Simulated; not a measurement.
# BeBH (singlet): inputs that go wrong at distance B1–Be2 = 3.847 Å

2 inputs are run for BeBH (singlet) as typed; the log has to tell whether the result can be used and what must change.

Program: an electronic-structure code, Gaussian basis. Level of theory: the settings change from run to run. These are calculated values, not measurements.

52 further runs of the same task are left out: 33 for a known fault of the program, 13 that didn't finish, 6 set aside as unsound or not needed. Runs told in other sessions of the task aren't counted.

### 1 What is computed

The geometry derives from a PBE0/def2-TZVP stationary point (not a proven minimum). One bond is set to the value named and the two fragments are kept rigid.

3 atoms, charge 0, spin multiplicity 1.

Atoms are counted from 1 here; the program's logs count them from 0.

Bond lengths: Be2–H3 1.345 Å.

### 2 Attempt 1

Contents of in.yaml:

```yaml
crystal:
  periodic: [false, false, false]
  atoms:
    - {symbol: B, position_ang: [0.000000, 0.000000, 3.012893]}
    - {symbol: Be, position_ang: [0.000000, 0.000000, -0.834107]}
    - {symbol: H, position_ang: [0.000000, 0.000000, -2.178786]}
basis:
  gaussian: {orbitals: cc-pVDZ}
magnetization: {spin_polarized: false, initial_magnetization: 1}
correlation: {method: bccd, electrons: outside_noble_gas, diis_vectors: 4}
accuracy: high
scf: {lower_state_search: off}
```

Launch:

```sh
> dft run in.yaml --threads 1 --pin off --events-out ev --progress --plain --max-ram 2393MiB
```

The log of the run:

```text
Error: a molecule whose nuclei and cores have a total charge of 10 cannot have a net charge of 0 together with 1 unpaired electrons
```

Run time: 0.03 s. Hardware: 1 thread of Intel Xeon at 2.60GHz, shared host.

**Diagnosis.** The run was refused. The number of unpaired electrons doesn't fit the electron count. To mend it, make charge and initial_magnetization agree.

### 3 Attempt 2

Contents of in.yaml:

```yaml
crystal:
  periodic: [false, false, false]
  atoms:
    - {symbol: B, position_ang: [0.000000, 0.000000, 3.012893]}
    - {symbol: Be, position_ang: [0.000000, 0.000000, -0.834107]}
    - {symbol: H, position_ang: [0.000000, 0.000000, -2.178786]}
basis:
  gaussian: {orbitals: def2-TZVPP}
magnetization: {spin_polarized: false}
correlation: {method: ccsdtq, electrons: all}
scf: {lower_state_search: light}
output: {forces: true}
```

Launched as before.

The log of the run:

```text
Functional definition: HF
  name "HF"
  cite "Fock, Z. Phys. 61, 126 (1930) doi:10.1007/BF01340294"
  parent pbe
  exchange = exact_x
  correlation = 0
769 factors; integrals over basis functions are off by at most 2.4e-7 eV
mean field evaluation 1: about -1075.6348 eV, gradient 1.3e1 eV
mean field evaluation 2: about -1075.6379 eV, gradient 1.3e1 eV
mean field evaluation 4: about -1078.0763 eV, gradient 2.6e0 eV
mean field evaluation 8: about -1078.1516 eV, gradient 7.4e-2 eV
mean field evaluation 16: about -1077.5637 eV, gradient 9.7e0 eV
mean field evaluation 32: about -1074.8208 eV, gradient 2.8e-4 eV
mean field evaluation 64: about -1074.8208 eV, gradient 3.8e-2 eV
mean field -1078.15163280 eV, -39.6213417081 hartree, gradient 8.5e-7 eV, S^2 0.000000; 1 other end points of the search recorded, 0 dependent functions left out; unrestricted orbitals would lower it
mean field evaluation 96: about -1079.8527 eV, gradient 2.1e-2 eV
mean field evaluation 128: about -1078.1516 eV, gradient 2.6e-4 eV
mean field evaluation 160: about -1078.0657 eV, gradient 6.7e0 eV
mean field evaluation 192: about -1078.0734 eV, gradient 1.9e0 eV
mean field evaluation 224: about -1079.8453 eV, gradient 2.3e-1 eV
mean field evaluation 256: about -1079.8147 eV, gradient 1.5e0 eV
determinant -1078.15163280 eV, -39.6213417081 hartree, with singles and doubles -1083.99540822 eV, -39.8360964935 hartree
determinant -1074.82083812 eV, -39.4989372610 hartree, with singles and doubles -1080.71830861 eV, -39.7156653044 hartree
unrestricted determinant -1079.85281239 eV, -39.6838589050 hartree, S^2 1.0262
reference -1078.15163280 eV, -39.6213417081 hartree; 5, 5 occupied and 59, 59 virtual orbitals, 769 factors
Error: the run needs more than the 2.33 GiB of memory given, because the steps of its equations don't fit beside its arrays
refused for memory
```

Wall time 17 s (1 thread of Intel Xeon at 2.60GHz, shared host); peak memory 0.75 GiB.

Diagnosis: The run was refused for memory. The method is too large for the memory allowed. To mend it, freeze cores, shrink the basis or take a lower level.

### 4 How the runs ended

| attempt | level | ended | cause | time |
| --- | --- | --- | --- | --- |
| 1 | BCCD on ROHF/cc-pVDZ | refused | the number of unpaired electrons doesn't fit the electron count | 0.03 s |
| 2 | CCSDTQ on RHF/def2-TZVPP | out of memory | the method is too large for the memory allowed | 17 s |

1 refused, 1 out of memory.
